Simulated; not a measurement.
# SiGeN (doublet): PBE, r2SCAN, PBE0, B3LYP, wB97M-V, B2PLYP, RPA-PBE over vertical spin and charge gaps, cc-pVTZ, part 2 of 3

Gaussian basis; cc-pVTZ, all electrons in the functionals, frozen cores in the correlation of double hybrids and RPA.

**15. B3LYP, charge 0, quartet**

in.yaml reads:

```yaml
crystal:
  periodic: [false, false, false]
  atoms:
    - {symbol: Ge, position_ang: [0.000000, 0.000000, 2.102400]}
    - {symbol: Si, position_ang: [0.000000, 0.000000, -0.250300]}
    - {symbol: N, position_ang: [0.000000, 0.000000, -1.852100]}
basis:
  gaussian: {orbitals: cc-pVTZ}
magnetization: {spin_polarized: true, initial_magnetization: 3}
hamiltonian: {xc: {name: B3LYP}}
```

Started as:

```
$ dft run in.yaml --threads 2 --pin off --events-out ev --progress --plain --max-ram 24576MiB --backend cuda --devices 0, --max-vram 18GiB
```

The log of the run, cut to the lines that bear on the results:

```text
Functional definition: B3LYP
  name "B3LYP"
  cite "Stephens, Devlin, Chabalowski & Frisch, J. Phys. Chem. 98, 11623 (1994) doi:10.1021/j100096a001"
  cite "Becke, Phys. Rev. A 38, 3098 (1988) doi:10.1103/PhysRevA.38.3098"
  cite "Lee, Yang & Parr, Phys. Rev. B 37, 785 (1988) doi:10.1103/PhysRevB.37.785"
  cite "Vosko, Wilk & Nusair, Can. J. Phys. 58, 1200 (1980) doi:10.1139/p80-159"
[...]
873 factors; their error is unknown
[...]
mean field -65884.55956069 eV, -2421.2129056970 hartree, gradient 3.4e-6 eV, S^2 3.767124; 4 other end points of the search recorded, 0 dependent functions left out
reference -65884.55975882 eV, -2421.2129129782 hartree; 28, 25 occupied and 79, 82 virtual orbitals, 873 factors
Total energy: -65884.55975882 eV, -2421.2129129782 hartree
```

Wall time 6 s (1 × H100 (card shared with other runs) with 2 threads of AMD EPYC 7R13, shared host); peak host memory 0.79 GiB.

From the report: ⟨S²⟩ of the determinant 3.767 (pure quartet: 3.75).

From charge 0, doublet: +18.1 kcal/mol.

**16. B3LYP, charge 1, singlet**

Edit in.yaml of step 15 so:

```diff
@@ -8,3 +8,4 @@
   gaussian: {orbitals: cc-pVTZ}
-magnetization: {spin_polarized: true, initial_magnetization: 3}
+total_charge: 1
+magnetization: {spin_polarized: true, initial_magnetization: 0}
 hamiltonian: {xc: {name: B3LYP}}
```

Started as:

```
$ dft run in.yaml --threads 1 --pin off --events-out ev --progress --plain --max-ram 4096MiB --backend cpu
```

The log of the run, cut to the lines that bear on the results:

```text
Functional definition: B3LYP
  name "B3LYP"
  cite "Stephens, Devlin, Chabalowski & Frisch, J. Phys. Chem. 98, 11623 (1994) doi:10.1021/j100096a001"
  cite "Becke, Phys. Rev. A 38, 3098 (1988) doi:10.1103/PhysRevA.38.3098"
  cite "Lee, Yang & Parr, Phys. Rev. B 37, 785 (1988) doi:10.1103/PhysRevB.37.785"
  cite "Vosko, Wilk & Nusair, Can. J. Phys. 58, 1200 (1980) doi:10.1139/p80-159"
[...]
873 factors; their error is unknown
[...]
mean field -65876.97236892 eV, -2420.9340815420 hartree, gradient 7.2e-6 eV, S^2 0.807795; 12 other end points of the search recorded, 0 dependent functions left out
reference -65876.97256848 eV, -2420.9340888757 hartree; 26, 26 occupied and 81, 81 virtual orbitals, 873 factors
Total energy: -65876.97256848 eV, -2420.9340888757 hartree
```

It took 44 s on 1 thread of AMD EPYC 7R13, shared host; peak memory 0.4 GiB.

From the report: ⟨S²⟩ of the determinant 0.808 (pure singlet: 0.00). The determinant is far from a pure spin state, so its energy mixes those of several spin states (harmless only where they are near-degenerate, as at dissociation).

From charge 0, doublet: +193.0 kcal/mol.

**17. B3LYP, charge 1, triplet**

Edit in.yaml of step 16 so:

```diff
@@ -9,3 +9,3 @@
 total_charge: 1
-magnetization: {spin_polarized: true, initial_magnetization: 0}
+magnetization: {spin_polarized: true, initial_magnetization: 2}
 hamiltonian: {xc: {name: B3LYP}}
```

Started as:

```
$ dft run in.yaml --threads 2 --pin off --events-out ev --progress --plain --max-ram 24576MiB --backend cuda --devices 0, --max-vram 18GiB
```

The log of the run, cut to the lines that bear on the results:

```text
Functional definition: B3LYP
  name "B3LYP"
  cite "Stephens, Devlin, Chabalowski & Frisch, J. Phys. Chem. 98, 11623 (1994) doi:10.1021/j100096a001"
  cite "Becke, Phys. Rev. A 38, 3098 (1988) doi:10.1103/PhysRevA.38.3098"
  cite "Lee, Yang & Parr, Phys. Rev. B 37, 785 (1988) doi:10.1103/PhysRevB.37.785"
  cite "Vosko, Wilk & Nusair, Can. J. Phys. 58, 1200 (1980) doi:10.1139/p80-159"
[...]
873 factors; their error is unknown
[...]
mean field -65876.35327433 eV, -2420.9113302355 hartree, gradient 1.2e-5 eV, S^2 2.044574; 10 other end points of the search recorded, 0 dependent functions left out
reference -65876.35347289 eV, -2420.9113375327 hartree; 27, 25 occupied and 80, 82 virtual orbitals, 873 factors
Total energy: -65876.35347289 eV, -2420.9113375327 hartree
```

It took 16 s on 1 × H100 (card shared with other runs) with 2 threads of AMD EPYC 7R13, shared host; peak host memory 0.8 GiB.

From the report: ⟨S²⟩ of the determinant 2.045 (pure triplet: 2.00).

From charge 0, doublet: +207.3 kcal/mol.

**18. wB97M-V, charge 0, doublet**

Edit in.yaml of step 17 so:

```diff
@@ -8,4 +8,4 @@
   gaussian: {orbitals: cc-pVTZ}
-total_charge: 1
-magnetization: {spin_polarized: true, initial_magnetization: 2}
-hamiltonian: {xc: {name: B3LYP}}
+magnetization: {spin_polarized: true, initial_magnetization: 1}
+hamiltonian: {xc: {name: wB97M-V}}
+output: {forces: true, orbitals: {seedname: orbitals}}
```

The command is unchanged.

The log of the run:

```text
Functional definition: wB97M-V
  name "wB97M-V"
  cite "Mardirossian & Head-Gordon, J. Chem. Phys. 144, 214110 (2016) doi:10.1063/1.4952647"
  cite "Becke, J. Chem. Phys. 107, 8554 (1997) doi:10.1063/1.475007"
  cite "Vydrov & Van Voorhis, J. Chem. Phys. 133, 244103 (2010) doi:10.1063/1.3521275"
  # Of w^i u^j: cxij and so on, Table III.
  parameter omega = 0.3/bohr
  parameter cx = 0.15
  parameter cx01 = 1.007
  parameter cx10 = 0.259
  parameter css00 = 0.443
  parameter css04 = -1.437
  parameter css10 = -4.535
  parameter css20 = -3.390
  parameter css43 = 4.278
  parameter cos00 = 1.000
  parameter cos10 = 1.358
  parameter cos20 = 2.924
  parameter cos21 = -8.812
  parameter cos60 = -1.390
  parameter cos61 = 9.142
  parameter b = 6.0
  parameter c = 0.01
  gx(w, u) = 1 - cx + cx01*u + cx10*w
  gss(w, u) = css00 + css04*u^4 + css10*w + css20*w^2 + css43*w^4*u^3
  gos(w, u) = cos00 + cos10*w + (cos20 + cos21*u)*w^2 + (cos60 + cos61*u)*w^6
  exchange = spin_sum(e_x_unif_sr(omega)*gx(b97_w, b97_u_x)) + cx*exact_x_sr(omega) + exact_x_lr(omega)
  correlation = spin_sum(e_c_pw_mod_same_spin*gss(b97_w, b97_u_same))
      + integral(e_c_pw_mod_opposite_spin*gos(b97_w_opposite, b97_u_opposite)) + vv10(b, c)
866 factors; their error is unknown
150 factors; integrals over basis functions are off by at most 1.3e-4 eV
mean field evaluation 1: about -65862.3134 eV, gradient 5.6e1 eV
mean field evaluation 2: about -65704.3912 eV, gradient 1.2e2 eV
mean field evaluation 4: about -65878.8842 eV, gradient 6.9e0 eV
mean field evaluation 8: about -65879.1878 eV, gradient 2.3e-1 eV
mean field evaluation 16: about -65879.3291 eV, gradient 9.8e-2 eV
mean field evaluation 32: about -65879.2693 eV, gradient 1.6e0 eV
mean field -65879.34407698 eV, -2421.0212402056 hartree, gradient 2.4e-5 eV, S^2 0.968423; 5 other end points of the search recorded, 0 dependent functions left out
the calculation of the forces begins
reference -65879.34411107 eV, -2421.0212414587 hartree; 27, 26 occupied and 80, 81 virtual orbitals, 866 factors
Total energy: -65879.34411107 eV, -2421.0212414587 hartree
Atom 0 at     0.000000     0.000000     2.102400 Å, force     0.000000    -0.000000     0.127208 eV/Å
Atom 1 at     0.000000     0.000000    -0.250300 Å, force    -0.000000     0.000000    -0.962570 eV/Å
Atom 2 at     0.000000     0.000000    -1.852100 Å, force     0.000000    -0.000000     0.835362 eV/Å
Dipole moment:    -0.000000    -0.000000     1.209966 e Å
```

Run time: 9 s. Hardware: 1 × H100 (card shared with other runs) with 2 threads of AMD EPYC 7R13, shared host; peak host memory 0.89 GiB.

From the report: ⟨S²⟩ of the determinant 0.968 (pure doublet: 0.75).

**19. wB97M-V, charge 0, quartet**

Edit in.yaml of step 18 so:

```diff
@@ -8,4 +8,4 @@
   gaussian: {orbitals: cc-pVTZ}
-magnetization: {spin_polarized: true, initial_magnetization: 1}
+magnetization: {spin_polarized: true, initial_magnetization: 3}
 hamiltonian: {xc: {name: wB97M-V}}
-output: {forces: true, orbitals: {seedname: orbitals}}
+output: {orbitals: {seedname: orbitals}}
```

Launched as before.

The log of the run, cut to the lines that bear on the results:

```text
Functional definition: wB97M-V
  name "wB97M-V"
  cite "Mardirossian & Head-Gordon, J. Chem. Phys. 144, 214110 (2016) doi:10.1063/1.4952647"
  cite "Becke, J. Chem. Phys. 107, 8554 (1997) doi:10.1063/1.475007"
  cite "Vydrov & Van Voorhis, J. Chem. Phys. 133, 244103 (2010) doi:10.1063/1.3521275"
  # Of w^i u^j: cxij and so on, Table III.
[...]
  gx(w, u) = 1 - cx + cx01*u + cx10*w
[...]
      + integral(e_c_pw_mod_opposite_spin*gos(b97_w_opposite, b97_u_opposite)) + vv10(b, c)
866 factors; their error is unknown
150 factors; integrals over basis functions are off by at most 1.3e-4 eV
[...]
mean field -65878.76278717 eV, -2420.9998781992 hartree, gradient 9.9e-6 eV, S^2 3.770672; 4 other end points of the search recorded, 0 dependent functions left out
reference -65878.76281997 eV, -2420.9998794047 hartree; 28, 25 occupied and 79, 82 virtual orbitals, 866 factors
Total energy: -65878.76281997 eV, -2420.9998794047 hartree
```

It took 11 s on 1 × H100 (card shared with other runs) with 2 threads of AMD EPYC 7R13, shared host; peak host memory 0.9 GiB.

From the report: ⟨S²⟩ of the determinant 3.771 (pure quartet: 3.75).

From charge 0, doublet: +13.4 kcal/mol.

**20. wB97M-V, charge 1, singlet**

Edit in.yaml of step 19 so:

```diff
@@ -8,3 +8,4 @@
   gaussian: {orbitals: cc-pVTZ}
-magnetization: {spin_polarized: true, initial_magnetization: 3}
+total_charge: 1
+magnetization: {spin_polarized: true, initial_magnetization: 0}
 hamiltonian: {xc: {name: wB97M-V}}
```

Started as:

```
$ dft run in.yaml --threads 1 --pin off --events-out ev --progress --plain --max-ram 4096MiB --backend cpu
```

The log of the run, cut to the lines that bear on the results:

```text
Functional definition: wB97M-V
  name "wB97M-V"
  cite "Mardirossian & Head-Gordon, J. Chem. Phys. 144, 214110 (2016) doi:10.1063/1.4952647"
  cite "Becke, J. Chem. Phys. 107, 8554 (1997) doi:10.1063/1.475007"
  cite "Vydrov & Van Voorhis, J. Chem. Phys. 133, 244103 (2010) doi:10.1063/1.3521275"
  # Of w^i u^j: cxij and so on, Table III.
[...]
  gx(w, u) = 1 - cx + cx01*u + cx10*w
[...]
      + integral(e_c_pw_mod_opposite_spin*gos(b97_w_opposite, b97_u_opposite)) + vv10(b, c)
866 factors; their error is unknown
150 factors; integrals over basis functions are off by at most 1.3e-4 eV
[...]
mean field -65870.97127129 eV, -2420.7135452719 hartree, gradient 7.0e-6 eV, S^2 0.891343; 9 other end points of the search recorded, 0 dependent functions left out
reference -65870.97130709 eV, -2420.7135465876 hartree; 26, 26 occupied and 81, 81 virtual orbitals, 866 factors
Total energy: -65870.97130709 eV, -2420.7135465876 hartree
```

Run time: 71 s. Hardware: 1 thread of AMD EPYC 7R13, shared host; peak memory 0.51 GiB.

From the report: ⟨S²⟩ of the determinant 0.891 (pure singlet: 0.00). The determinant is far from a pure spin state, so its energy mixes those of several spin states (harmless only where they are near-degenerate, as at dissociation).

From charge 0, doublet: +193.1 kcal/mol.

**21. wB97M-V, charge 1, triplet**

Edit in.yaml of step 20 so:

```diff
@@ -9,4 +9,4 @@
 total_charge: 1
-magnetization: {spin_polarized: true, initial_magnetization: 0}
+magnetization: {spin_polarized: true, initial_magnetization: 2}
 hamiltonian: {xc: {name: wB97M-V}}
-output: {orbitals: {seedname: orbitals}}
+output: {forces: true, orbitals: {seedname: orbitals}}
```

Started as:

```
$ dft run in.yaml --threads 2 --pin off --events-out ev --progress --plain --max-ram 24576MiB --backend cuda --devices 0, --max-vram 18GiB
```

The log of the run:

```text
Functional definition: wB97M-V
  name "wB97M-V"
  cite "Mardirossian & Head-Gordon, J. Chem. Phys. 144, 214110 (2016) doi:10.1063/1.4952647"
  cite "Becke, J. Chem. Phys. 107, 8554 (1997) doi:10.1063/1.475007"
  cite "Vydrov & Van Voorhis, J. Chem. Phys. 133, 244103 (2010) doi:10.1063/1.3521275"
  # Of w^i u^j: cxij and so on, Table III.
  parameter omega = 0.3/bohr
  parameter cx = 0.15
  parameter cx01 = 1.007
  parameter cx10 = 0.259
  parameter css00 = 0.443
  parameter css04 = -1.437
  parameter css10 = -4.535
  parameter css20 = -3.390
  parameter css43 = 4.278
  parameter cos00 = 1.000
  parameter cos10 = 1.358
  parameter cos20 = 2.924
  parameter cos21 = -8.812
  parameter cos60 = -1.390
  parameter cos61 = 9.142
  parameter b = 6.0
  parameter c = 0.01
  gx(w, u) = 1 - cx + cx01*u + cx10*w
  gss(w, u) = css00 + css04*u^4 + css10*w + css20*w^2 + css43*w^4*u^3
  gos(w, u) = cos00 + cos10*w + (cos20 + cos21*u)*w^2 + (cos60 + cos61*u)*w^6
  exchange = spin_sum(e_x_unif_sr(omega)*gx(b97_w, b97_u_x)) + cx*exact_x_sr(omega) + exact_x_lr(omega)
  correlation = spin_sum(e_c_pw_mod_same_spin*gss(b97_w, b97_u_same))
      + integral(e_c_pw_mod_opposite_spin*gos(b97_w_opposite, b97_u_opposite)) + vv10(b, c)
866 factors; their error is unknown
150 factors; integrals over basis functions are off by at most 1.3e-4 eV
mean field evaluation 1: about -65834.5971 eV, gradient 7.9e1 eV
mean field evaluation 2: about -65582.5232 eV, gradient 1.5e2 eV
mean field evaluation 4: about -65868.5887 eV, gradient 1.2e1 eV
mean field evaluation 8: about -65869.8108 eV, gradient 8.8e-1 eV
mean field evaluation 16: about -65870.0419 eV, gradient 6.1e-2 eV
mean field evaluation 32: about -65870.0821 eV, gradient 8.6e-1 eV
mean field evaluation 64: about -65869.3090 eV, gradient 5.4e0 eV
mean field -65870.59144008 eV, -2420.6995867323 hartree, gradient 7.8e-6 eV, S^2 2.032068; 6 other end points of the search recorded, 0 dependent functions left out
the calculation of the forces begins
reference -65870.59147559 eV, -2420.6995880373 hartree; 27, 25 occupied and 80, 82 virtual orbitals, 866 factors
Total energy: -65870.59147559 eV, -2420.6995880373 hartree
Atom 0 at     0.000000     0.000000     2.102400 Å, force     0.000000    -0.000000     1.491956 eV/Å
Atom 1 at     0.000000     0.000000    -0.250300 Å, force    -0.000000     0.000000     0.076683 eV/Å
Atom 2 at     0.000000     0.000000    -1.852100 Å, force     0.000000    -0.000000    -1.568639 eV/Å
Dipole moment:    -0.000000    -0.000000     0.528941 e Å
```

Run time: 16 s. Hardware: 1 × H100 (card shared with other runs) with 2 threads of AMD EPYC 7R13, shared host; peak host memory 0.89 GiB.

From the report: ⟨S²⟩ of the determinant 2.032 (pure triplet: 2.00).

From charge 0, doublet: +201.8 kcal/mol.

**22. B2PLYP, charge 0, doublet**

in.yaml reads:

```yaml
crystal:
  periodic: [false, false, false]
  atoms:
    - {symbol: Ge, position_ang: [0.000000, 0.000000, 2.102400]}
    - {symbol: Si, position_ang: [0.000000, 0.000000, -0.250300]}
    - {symbol: N, position_ang: [0.000000, 0.000000, -1.852100]}
basis:
  gaussian: {orbitals: cc-pVTZ}
magnetization: {spin_polarized: true, initial_magnetization: 1}
hamiltonian: {xc: {name: B2PLYP}}
correlation: {electrons: outside_noble_gas}
```

Launched as before.

The log of the run, cut to the lines that bear on the results:

```text
Functional definition: B2PLYP
  name "B2PLYP"
  cite "Grimme, J. Chem. Phys. 124, 034108 (2006) doi:10.1063/1.2148954"
  cite "Becke, Phys. Rev. A 38, 3098 (1988) doi:10.1103/PhysRevA.38.3098"
  cite "Lee, Yang & Parr, Phys. Rev. B 37, 785 (1988) doi:10.1103/PhysRevB.37.785"
[...]
680 factors; integrals over basis functions are off by at most 1.7e-3 eV
[...]
mean field -65864.60256990 eV, -2420.4794998127 hartree, gradient 9.4e-6 eV, S^2 1.473447; 13 other end points of the search recorded, 0 dependent functions left out
20 core orbitals not correlated: weight in the atoms' cores, before any rotation towards them, 1.000 or more for the frozen orbitals, at most 0.000 for the correlated occupied ones
reference -65864.60269096 eV, -2420.4795042617 hartree; 7, 6 occupied and 80, 81 virtual orbitals, 680 factors
second order -12.29430790 eV of doubles, -0.00000000 eV of singles
Total energy: -65867.92215410 eV, -2420.6014922818 hartree
```

Wall time 13 s (1 × H100 (card shared with other runs) with 2 threads of AMD EPYC 7R13, shared host); peak host memory 0.78 GiB.

From the report: ⟨S²⟩ of the determinant 1.473 (pure doublet: 0.75). The determinant is far from a pure spin state, so its energy mixes those of several spin states (harmless only where they are near-degenerate, as at dissociation).

**23. B2PLYP, charge 0, quartet**

Edit in.yaml of step 22 so:

```diff
@@ -8,3 +8,3 @@
   gaussian: {orbitals: cc-pVTZ}
-magnetization: {spin_polarized: true, initial_magnetization: 1}
+magnetization: {spin_polarized: true, initial_magnetization: 3}
 hamiltonian: {xc: {name: B2PLYP}}
```

Same command.

The log of the run, cut to the lines that bear on the results:

```text
Functional definition: B2PLYP
  name "B2PLYP"
  cite "Grimme, J. Chem. Phys. 124, 034108 (2006) doi:10.1063/1.2148954"
  cite "Becke, Phys. Rev. A 38, 3098 (1988) doi:10.1103/PhysRevA.38.3098"
  cite "Lee, Yang & Parr, Phys. Rev. B 37, 785 (1988) doi:10.1103/PhysRevB.37.785"
[...]
680 factors; integrals over basis functions are off by at most 1.7e-3 eV
[...]
mean field -65864.17772581 eV, -2420.4638870804 hartree, gradient 1.4e-6 eV, S^2 3.798776; 5 other end points of the search recorded, 0 dependent functions left out
20 core orbitals not correlated: weight in the atoms' cores, before any rotation towards them, 1.000 or more for the frozen orbitals, at most 0.000 for the correlated occupied ones
reference -65864.17785085 eV, -2420.4638916755 hartree; 8, 5 occupied and 79, 82 virtual orbitals, 680 factors
second order -11.30444468 eV of doubles, -0.00000000 eV of singles
Total energy: -65867.23005091 eV, -2420.5760579590 hartree
```

It took 10 s on 1 × H100 (card shared with other runs) with 2 threads of AMD EPYC 7R13, shared host; peak host memory 0.78 GiB.

From the report: ⟨S²⟩ of the determinant 3.799 (pure quartet: 3.75).

From charge 0, doublet: +16.0 kcal/mol.

**24. B2PLYP, charge 1, singlet**

Edit in.yaml of step 23 so:

```diff
@@ -8,3 +8,4 @@
   gaussian: {orbitals: cc-pVTZ}
-magnetization: {spin_polarized: true, initial_magnetization: 3}
+total_charge: 1
+magnetization: {spin_polarized: true, initial_magnetization: 0}
 hamiltonian: {xc: {name: B2PLYP}}
```

Started as:

```
$ dft run in.yaml --threads 1 --pin off --events-out ev --progress --plain --max-ram 4096MiB --backend cpu
```

The log of the run, cut to the lines that bear on the results:

```text
Functional definition: B2PLYP
  name "B2PLYP"
  cite "Grimme, J. Chem. Phys. 124, 034108 (2006) doi:10.1063/1.2148954"
  cite "Becke, Phys. Rev. A 38, 3098 (1988) doi:10.1103/PhysRevA.38.3098"
  cite "Lee, Yang & Parr, Phys. Rev. B 37, 785 (1988) doi:10.1103/PhysRevB.37.785"
[...]
680 factors; integrals over basis functions are off by at most 1.7e-3 eV
[...]
mean field -65856.61122057 eV, -2420.1858231417 hartree, gradient 2.4e-6 eV, S^2 1.339035; 12 other end points of the search recorded, 0 dependent functions left out
20 core orbitals not correlated: weight in the atoms' cores, before any rotation towards them, 1.000 or more for the frozen orbitals, at most 0.000 for the correlated occupied ones
reference -65856.61134645 eV, -2420.1858277675 hartree; 6, 6 occupied and 81, 81 virtual orbitals, 680 factors
second order -10.81171540 eV of doubles, -0.00000000 eV of singles
Total energy: -65859.53050961 eV, -2420.2931050349 hartree
```

Run time: 46 s. Hardware: 1 thread of AMD EPYC 7R13, shared host; peak memory 0.37 GiB.

From the report: ⟨S²⟩ of the determinant 1.339 (pure singlet: 0.00). The determinant is far from a pure spin state, so its energy mixes those of several spin states (harmless only where they are near-degenerate, as at dissociation).

From charge 0, doublet: +193.5 kcal/mol.

**25. B2PLYP, charge 1, triplet**

Edit in.yaml of step 24 so:

```diff
@@ -9,3 +9,3 @@
 total_charge: 1
-magnetization: {spin_polarized: true, initial_magnetization: 0}
+magnetization: {spin_polarized: true, initial_magnetization: 2}
 hamiltonian: {xc: {name: B2PLYP}}
```

Started as:

```
$ dft run in.yaml --threads 2 --pin off --events-out ev --progress --plain --max-ram 24576MiB --backend cuda --devices 0, --max-vram 18GiB
```

The log of the run, cut to the lines that bear on the results:

```text
Functional definition: B2PLYP
  name "B2PLYP"
  cite "Grimme, J. Chem. Phys. 124, 034108 (2006) doi:10.1063/1.2148954"
  cite "Becke, Phys. Rev. A 38, 3098 (1988) doi:10.1103/PhysRevA.38.3098"
  cite "Lee, Yang & Parr, Phys. Rev. B 37, 785 (1988) doi:10.1103/PhysRevB.37.785"
[...]
680 factors; integrals over basis functions are off by at most 1.7e-3 eV
[...]
mean field -65856.19093771 eV, -2420.1703780314 hartree, gradient 1.2e-6 eV, S^2 2.287053; 14 other end points of the search recorded, 0 dependent functions left out
20 core orbitals not correlated: weight in the atoms' cores, before any rotation towards them, 1.000 or more for the frozen orbitals, at most 0.000 for the correlated occupied ones
reference -65856.19106132 eV, -2420.1703825738 hartree; 7, 5 occupied and 80, 82 virtual orbitals, 680 factors
second order -10.40544795 eV of doubles, -0.00000000 eV of singles
Total energy: -65859.00053226 eV, -2420.2736287267 hartree
```

It took 19 s on 1 × H100 (card shared with other runs) with 2 threads of AMD EPYC 7R13, shared host; peak host memory 0.79 GiB.

From the report: ⟨S²⟩ of the determinant 2.287 (pure triplet: 2.00).

From charge 0, doublet: +205.7 kcal/mol.

**26. RPA-PBE, charge 0, doublet**

in.yaml reads:

```yaml
crystal:
  periodic: [false, false, false]
  atoms:
    - {symbol: Ge, position_ang: [0.000000, 0.000000, 2.102400]}
    - {symbol: Si, position_ang: [0.000000, 0.000000, -0.250300]}
    - {symbol: N, position_ang: [0.000000, 0.000000, -1.852100]}
basis:
  gaussian: {orbitals: cc-pVTZ}
magnetization: {spin_polarized: true, initial_magnetization: 1}
hamiltonian: {xc: {name: PBE}}
correlation: {method: rpa, electrons: outside_noble_gas}
```

Same command.

The log of the run, cut to the lines that bear on the results:

```text
Functional definition: PBE
  name "PBE"
  cite "Perdew, Burke & Ernzerhof, Phys. Rev. Lett. 77, 3865 (1996) doi:10.1103/PhysRevLett.77.3865"
  parent pbe
[...]
680 factors; integrals over basis functions are off by at most 1.7e-3 eV
[...]
mean field -65869.75627412 eV, -2420.6688949496 hartree, gradient 4.7e-6 eV, S^2 0.764351; 10 other end points of the search recorded, 0 dependent functions left out
20 core orbitals not correlated: weight in the atoms' cores, before any rotation towards them, 0.999 or more for the frozen orbitals, at most 0.000 for the correlated occupied ones
reference -65813.28543896 eV, -2418.5936300347 hartree; 7, 6 occupied and 80, 81 virtual orbitals, 680 factors
Total energy: -65831.71480803 eV, -2419.2708968562 hartree
```

Wall time 12 s (1 × H100 (card shared with other runs) with 2 threads of AMD EPYC 7R13, shared host); peak host memory 0.86 GiB.

From the report: ⟨S²⟩ of the determinant 0.764 (pure doublet: 0.75).

(Continued in part 3 of 3.)
